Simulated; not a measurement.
# B13C2: exchanged sites, part 3 of 4

This session takes B13C2 and sets out to find the cost of antisite disorder.

DFT PBE, scalar-relativistic, plane waves, PAW.

### Step 8. More of the same log: 1 B and 1 C atoms exchanged at random in the cell repeated 2 times

The log, continued:

```text
relax step  24: F+E_penalty+E_count = -5058.76648515 eV  Δ(F+E_penalty+E_count) = -1.777e-2 eV  max|allowed force component| = 6.965e-1 eV/Å  Δτ_max = 0.1954 Å  P = +0.082 GPa  Ω = 219.801 Å³  energy of the carried Pulay correction = +1.031e-2 eV  (6 SCF iters, dr2 threshold 3.00e-6 eV, accepted)
relax step  25: F+E_penalty+E_count = -5058.79426628 eV  Δ(F+E_penalty+E_count) = -2.778e-2 eV  max|allowed force component| = 3.972e-1 eV/Å  Δτ_max = 0.2000 Å  P = +0.044 GPa  Ω = 219.662 Å³  energy of the carried Pulay correction = +1.066e-2 eV  (6 SCF iters, dr2 threshold 3.00e-6 eV, accepted)
relax step  26: F+E_penalty+E_count = -5058.83593400 eV  Δ(F+E_penalty+E_count) = -4.167e-2 eV  max|allowed force component| = 1.862e-1 eV/Å  Δτ_max = 0.0294 Å  P = -0.121 GPa  Ω = 219.922 Å³  energy of the carried Pulay correction = +9.998e-3 eV  (5 SCF iters, dr2 threshold 3.00e-6 eV, accepted)
relax step  27: F+E_penalty+E_count = -5058.81812604 eV  Δ(F+E_penalty+E_count) = +1.781e-2 eV  max|allowed force component| = 5.552e-1 eV/Å  Δτ_max = 0.1438 Å  P = -0.488 GPa  Ω = 220.191 Å³  energy of the carried Pulay correction = +9.313e-3 eV  (6 SCF iters, dr2 threshold 2.17e-6 eV, rejected (line search))
relax step  28: F+E_penalty+E_count = -5058.83526411 eV  Δ(F+E_penalty+E_count) = +6.699e-4 eV  max|allowed force component| = 3.147e-1 eV/Å  Δτ_max = 0.0212 Å  P = +0.371 GPa  Ω = 219.465 Å³  energy of the carried Pulay correction = +1.116e-2 eV  (8 SCF iters, rejected (line search))
relax step  29: F+E_penalty+E_count = -5058.84136098 eV  Δ(F+E_penalty+E_count) = -5.427e-3 eV  max|allowed force component| = 4.390e-2 eV/Å  Δτ_max = 0.0102 Å  P = -0.000 GPa  Ω = 219.813 Å³  energy of the carried Pulay correction = +1.028e-2 eV  (7 SCF iters, accepted)
relax step  30: F+E_penalty+E_count = -5058.84211835 eV  Δ(F+E_penalty+E_count) = -7.574e-4 eV  max|allowed force component| = 2.227e-2 eV/Å  Δτ_max = 0.0244 Å  P = -0.018 GPa  Ω = 219.807 Å³  energy of the carried Pulay correction = +1.029e-2 eV  (5 SCF iters, dr2 threshold 1.20e-7 eV, accepted)
Initial wavefunctions: pseudopotential atomic-orbital guess (no wavefunctions were taken with the density)
iter 1 solved again at ethr=1.83e-7 eV; its pass at ethr=3.10e-3 eV (dr2=1.72e-4 eV) is discarded
SCF iter   1: F=—  HF=-5058.834778 eV  |F-HF|=—  |Δ(HF+E_count)|=         —  Δρ=1.18e-4  dr2=3.24e-6  ethr=1.83e-7  ⟨swp⟩=3.4  Hψ=5166  notcnv=0
preconditioner: auto → Resta (q_TF=auto, 2.368 Å⁻¹)  ε∞=4.5  [insulator: Δε(μ)=1.700 eV  Ē_g=12.906 eV  σ=0.100 eV  W_gap=1.00  n_scr=50 (ndim 8)  ℏωp=24.3 eV  f_vac=0.000  D(μ)=0.00/eV (n_scr^D=0)  ε∞_Penn≈4.5]
SCF iter   2: F=—  HF=-5058.834893 eV  |F-HF|=—  |Δ(HF+E_count)|=   1.15e-4  Δρ=6.28e-5  dr2=8.98e-7  ethr=3.44e-9  ⟨swp⟩=2.4  Hψ=1097  notcnv=0
SCF iter   3: F=—  HF=-5058.834898 eV  |F-HF|=—  |Δ(HF+E_count)|=   5.15e-6  Δρ=3.04e-6  dr2=1.60e-8  ethr=9.55e-10  ⟨swp⟩=2.0  Hψ=1112  notcnv=0
SCF iter   4: F=-5058.834898 eV  HF=-5058.834898 eV  |F-HF|=6.74e-10  |Δ(HF+E_count)|=   1.63e-9  Δρ=7.96e-7  dr2=8.55e-10  ethr=1.15e-11  ⟨swp⟩=9.2  Hψ=2680  notcnv=0
SCF 31 converged in 4 iterations: F = -5058.834898 eV  dr2 = 8.55e-10
relax step  31: F+E_penalty+E_count = -5058.83489817 eV  Δ(F+E_penalty+E_count) = +7.220e-3 eV  max|allowed force component| = 2.187e-2 eV/Å  Δτ_max = 0.0000 Å  P = -0.059 GPa  Ω = 219.807 Å³  stress off target by 1.85e-1 GPa  SCF on the basis re-selected at this cell (its energy is not comparable with the rows above)  (4 SCF iters)
basis re-selected at this cell: Δ(F+E_penalty+E_count) = +7.220e-3 eV, ΔP = -0.041 GPa vs the last step (what re-selecting the basis moved, of the pressure what is left beyond the Pulay correction that the steps carried, after the strain that the cell walked since its last selection, with what the two solves' SCF thresholds leave and, on support functions, any second-order correction that the steps lacked; it is no measure of the basis error at this ecutwfc). This SCF's stress stands 1.85e-1 GPa from its target on what of the cell is left free (relax.cell.stress_tol is 3.00e-1 GPa) and its largest allowed force component is 2.19e-2 eV/Å (relax.f_tol is 4.00e-2 eV/Å): within both
SCF converged after 4 iterations
Free energy (F): -5058.834898 eV
Harris-Foulkes:  -5058.834898 eV  (|F-HF|=6.74e-10)
Internal energy: -5058.834898 eV  (E = F + TS)
E sigma→0 (E₀):  -5058.834898 eV
Fermi energy:    8.929673 eV
--- Per-component energies (eV) ---
  E_band       = 200.677462
  E_kinetic    = 1654.377581
  E_local      = -1224.201224  (includes V_loc(G=0)·N_el)
  E_nonlocal   = 405.916981
  E_hartree    = 350.342642
  E_xc         = -1035.372541
  E_vxc        = -1239.648489  (∫ρ·V_xc dr)
  E_paw        = -2441.010017  (= ΣΔE_a)
  E_vpaw       = -96.452354  (= ΣTr[D̂ρ^β])
  E_aug_tail   = -0.000042  (compensation charges beyond the density's cutoff)
  E_ewald      = -2768.888278
  E_smearing   = -0.000000  (= −TS)
  E_closure    = -0.000000  (closes the sum)
  Σ components = -5058.834898   (vs F -5058.834898, Δ=0.00e0)
--- Forces (eV/Å), atoms counted from 1 ---
  atom   1  B      0.00926671    -0.01202920    -0.00378444
  atom   2  B      0.01446212     0.01824728     0.02187480
  atom   3  B      0.00430633     0.00135552    -0.00363936
  atom   4  B      0.00730074    -0.00124494    -0.00509174
  atom   5  B     -0.00377854     0.00068465     0.00265626
  atom   6  B     -0.00086920    -0.00543022    -0.01135586
  atom   7  B      0.00051603     0.00930455    -0.00245545
  atom   8  B      0.00308697     0.01191482    -0.00132637
  atom   9  B     -0.00154551     0.00620693     0.00841565
  atom  10  B     -0.00180476    -0.00347973    -0.00611098
  atom  11  B     -0.00539442     0.00847980     0.00834877
  atom  12  B     -0.00512243    -0.00314101    -0.00908158
  atom  13  B     -0.00487828     0.00186048     0.00864438
  atom  14  B     -0.00428010    -0.00873890    -0.00024977
  atom  15  B     -0.00348431    -0.00349803    -0.00287489
  atom  16  B      0.00133188     0.00035776     0.00177773
  atom  17  B     -0.00055016     0.00070239    -0.00392979
  atom  18  B      0.00729566     0.00047192    -0.00263168
  atom  19  B     -0.00946949    -0.00077295    -0.00601583
  atom  20  B      0.00299956    -0.00236931     0.00232415
  atom  21  B      0.00717228    -0.00593261    -0.00008923
  atom  22  B     -0.00345305    -0.00630513     0.00510812
  atom  23  B     -0.00848260    -0.00820127    -0.00073527
  atom  24  C     -0.00614907     0.00457893    -0.00365746
  atom  25  B      0.00127465     0.00129542     0.00267429
  atom  26  B      0.00357731    -0.00285179    -0.00191826
  atom  27  C     -0.00846389     0.00914996     0.01213360
  atom  28  B     -0.01164487     0.00116377     0.01137928
  atom  29  C      0.00469747    -0.01846117    -0.01570217
  atom  30  C      0.01207032     0.00668172    -0.00468442
  max |Σ_I F_I| component: 1.26e-5 eV/Å
--- Stress (GPa, compression-positive) ---
        0.004759       0.009929       0.046376
        0.009930      -0.150019      -0.068046
        0.046378      -0.068050      -0.030815
  P = ⅓ Tr σ = -0.0587 GPa (-0.587 kbar)
--- Band table (eV; the first three rows and the last of 9) ---
  k-point 0: bands = ["-7.8203", "-6.8386", "-5.2504", "-4.6538", "-4.0531", "-3.4427", "-3.0067", "-2.5166", "-2.3986", "-2.1062", "-1.9339", "-0.7937", "-0.4688", "-0.2958", "0.0520", "0.3001", "0.5345", "0.7438", "1.0627", "1.6893", "1.8717", "1.9898", "2.5778", "2.7969", "3.1742", "3.5019", "4.0705", "4.2768", "4.4137", "4.6167", "4.8722", "5.1804", "5.4058", "5.6783", "5.8176", "6.1634", "6.2531", "6.5200", "6.6142", "6.7648", "6.8522", "7.0463", "7.1349", "7.2826", "7.3429", "7.6582", "8.0797", "10.1771", "10.9109", "11.5987", "12.1327", "12.5749", "12.9001", "12.9393", "13.3391", "13.4886", "13.7463", "13.9563", "14.3047", "14.7422", "14.7930", "15.0826", "15.3449", "15.4997", "15.8915", "16.1759", "16.3962", "16.5227", "16.6962", "16.9206", "17.0705", "17.2437", "17.3627", "17.4593", "17.5735", "17.7921", "17.9957"]
  k-point 1: bands = ["-7.5693", "-6.4863", "-5.4214", "-5.2252", "-4.6817", "-3.8764", "-3.3536", "-2.8403", "-2.2769", "-2.1117", "-1.6795", "-0.3924", "-0.2754", "0.0305", "0.4109", "0.7835", "1.2142", "1.4641", "1.6672", "1.8120", "2.1565", "2.6214", "2.8367", "3.2329", "3.5008", "3.6922", "3.8274", "3.9463", "4.1513", "4.2765", "4.4689", "4.6498", "5.0010", "5.2389", "5.3834", "5.7135", "5.9677", "6.0508", "6.1938", "6.4150", "6.5684", "6.6763", "6.8537", "7.1045", "7.3759", "7.5915", "7.7516", "9.8489", "10.7033", "11.7356", "12.1472", "12.3245", "12.6581", "12.8215", "13.2313", "13.6208", "13.8273", "14.2994", "14.5075", "14.6539", "14.9018", "15.2406", "15.3977", "15.5134", "15.9566", "16.0770", "16.3333", "16.6273", "16.7179", "16.9314", "16.9878", "17.1081", "17.3647", "17.4910", "17.7503", "18.1895", "18.2422"]
  k-point 2: bands = ["-7.5227", "-6.6425", "-5.4400", "-5.0854", "-4.5340", "-3.7758", "-3.4853", "-2.9270", "-2.4110", "-2.3004", "-1.5956", "-0.3631", "-0.0523", "0.1407", "0.5846", "0.7460", "1.2202", "1.4829", "1.6005", "1.7955", "1.9694", "2.3333", "2.6317", "2.9198", "3.3127", "3.5944", "4.0867", "4.3114", "4.4225", "4.5900", "4.8349", "4.9679", "5.0956", "5.1697", "5.5097", "5.5673", "5.8356", "5.9428", "6.0857", "6.3420", "6.3981", "6.6117", "6.8533", "6.9803", "7.0106", "7.6191", "7.8525", "9.7955", "11.1616", "11.6454", "11.7467", "12.4823", "12.6348", "12.8709", "13.1780", "13.3439", "13.7254", "13.8846", "14.3384", "14.7066", "14.9363", "15.0680", "15.5194", "15.7387", "16.1926", "16.3332", "16.6803", "16.7505", "17.0724", "17.2134", "17.3607", "17.4628", "17.4984", "17.7873", "18.1018", "18.1762", "18.3084"]
  k-point 8: bands = ["-7.3538", "-6.3874", "-5.7148", "-5.3257", "-4.8016", "-4.2169", "-3.4581", "-2.8067", "-2.2070", "-2.0680", "-1.6866", "-0.4366", "-0.1294", "0.4180", "0.5789", "1.0001", "1.2940", "1.4580", "2.0718", "2.2076", "2.4270", "2.6513", "2.9333", "3.1256", "3.3096", "3.6531", "3.8685", "4.1838", "4.3531", "4.5247", "4.6175", "4.7850", "5.0244", "5.0999", "5.2186", "5.2594", "5.4192", "5.6646", "5.9671", "6.0628", "6.3561", "6.5399", "6.7055", "6.8861", "7.0554", "7.3096", "7.6933", "9.8059", "10.9298", "11.5329", "11.7408", "11.9170", "12.4145", "12.8775", "13.0921", "13.6441", "13.8206", "13.9497", "14.6183", "15.0607", "15.3053", "15.4551", "15.6810", "15.7928", "16.1463", "16.3656", "16.5855", "16.7689", "17.1274", "17.3531", "17.5048", "17.5844", "17.7633", "18.0009", "18.0748", "18.1781", "18.4006"]
--- Relaxed structure (30 steps of the walk, 25 accepted, 1 SCFs on fresh bases) ---
  F+E_penalty+E_count = -5058.83489817 eV   max|allowed force component| = 2.187e-2 eV/Å   (the final SCF, on the basis selected at the relaxed cell)
  cell:  # Å, volume = 219.8068 Å³
    - [-5.668945286780696, -0.03510511435927615, -0.04412223262079292]
    - [-2.8040707225521775, 4.83271914065455, -0.09602667312458685]
    - [-2.887354324471069, 1.72118502453715, -8.043550026291939]
  atoms:
    - { symbol: B, position: [0.7497773722528073, 0.7349052475920781, 0.7556243157962874] }
    - { symbol: B, position: [0.21019730730896657, 0.46447621388300914, 0.2423423110355818] }
    - { symbol: B, position: [0.6503201402822162, 0.6541968233300655, 0.5332782654400704] }
    - { symbol: B, position: [0.15886600649518107, 0.15193846215685722, 0.03803949104863817] }
    - { symbol: B, position: [0.6586108545262848, 0.13352204256366126, 0.5415610734667894] }
    - { symbol: B, position: [0.15034835526246165, 0.6481617169201593, 0.04267578679356689] }
    - { symbol: B, position: [0.14483742840030975, 0.6531304830710047, 0.5375025360405595] }
    - { symbol: B, position: [0.6609678757870836, 0.14253428434421436, 0.045545745759868285] }
    - { symbol: B, position: [0.35608584493963036, 0.8401436824383782, 0.9592989816943778] }
    - { symbol: B, position: [0.8497150856871312, 0.33913735627332864, 0.45957818615217794] }
    - { symbol: B, position: [0.8437862199776311, 0.8352840182073833, 0.9663639200370813] }
    - { symbol: B, position: [0.3439402100120315, 0.32918336724232095, 0.46680156217312124] }
    - { symbol: B, position: [0.847733968576128, 0.3457318191114232, 0.9643148265013277] }
    - { symbol: B, position: [0.3382849614981394, 0.865341931078084, 0.44673330578337894] }
    - { symbol: B, position: [0.6604866715305413, 0.6575263852872162, 0.32817239152386557] }
    - { symbol: B, position: [0.17145273042798687, 0.16510146240838997, 0.8262217302117358] }
    - { symbol: B, position: [0.6686787791414357, 0.3301467020761435, 0.3319314364325156] }
    - { symbol: B, position: [0.16767129101198608, 0.8330110814392462, 0.8283306643288617] }
    - { symbol: B, position: [0.3481502135854827, 0.6465087454793711, 0.3307437220799837] }
    - { symbol: B, position: [0.8401066026886757, 0.15971504464410508, 0.8322629307305263] }
    - { symbol: B, position: [0.15565337496406378, 0.829676584800295, 0.17060163961924643] }
    - { symbol: B, position: [0.6545785918179599, 0.32666424144506084, 0.6715811043515355] }
    - { symbol: B, position: [0.8375873763318967, 0.8253205462945039, 0.17479243173451847] }
    - { symbol: C, position: [0.3395821892530896, 0.331856848323976, 0.6666890585233014] }
    - { symbol: B, position: [0.8409985167630939, 0.14831141572591156, 0.1749479049574446] }
    - { symbol: B, position: [0.33158148924832886, 0.6564136346138155, 0.6663044181438221] }
    - { symbol: C, position: [0.8079428496924033, 0.7914463506201671, 0.5755123239082938] }
    - { symbol: B, position: [0.3204452518915954, 0.27898256129976134, 0.09020864859155119] }
    - { symbol: C, position: [0.6900642091000065, 0.6872637120997546, 0.9339007292113466] }
    - { symbol: C, position: [0.18687498614545248, 0.2132543775303131, 0.404583047128623] }
```

Wall time 2.8 min (4 threads of Arm Neoverse V2, shared host); peak memory 0.68 GiB.

Step by step, one in 2:

```tsv
step	energy from step 1 (eV/cell)	largest force component (eV/Å)	pressure (GPa)	volume (Å³)
1	0.0000	4.8446	2.05	223.89
3	-1.8125	1.1490	-0.53	221.99
5	-2.2794	0.4483	-0.51	219.72
7x	-2.3196	0.5423	-0.38	219.88
9	-2.3702	0.4245	0.15	219.59
11	-2.3772	0.2098	0.14	219.66
13	-2.3888	0.2384	-0.38	220.29
15	-2.4783	0.7994	-1.04	220.08
17	-2.5761	0.2257	-0.36	219.20
19x	-2.5847	0.1505	0.04	218.91
21	-2.5970	0.1494	0.00	219.08
23	-2.6350	0.4780	-0.01	219.57
25	-2.6806	0.3972	0.04	219.66
27x	-2.7044	0.5552	-0.49	220.19
29	-2.7277	0.0439	0.00	219.81
31	-2.7212	0.0219	-0.06	219.81
```

Step 1 is the start. Step 31 repeats the geometry before on a plane-wave basis chosen anew for that cell, so the energy can jump there without any move; the table keeps such jumps. 5 steps were tried and not accepted (marked x).

| input's cell | before | after | change |
| --- | --- | --- | --- |
| a (Å) | 5.657 | 5.669 | +0.2 % |
| b (Å) | 5.657 | 5.588 | -1.2 % |
| c (Å) | 8.714 | 8.718 | +0.0 % |
| α (°) | 71.06 | 69.34 | -1.72° |
| β (°) | 71.06 | 70.30 | -0.76° |
| γ (°) | 60.00 | 60.23 | +0.23° |
| volume (Å³/atom) | 7.46 | 7.33 | -1.8 % |

Largest move: B2, 1.07 Å, apart from the change of the cell.

(Continued in part 4 of 4.)
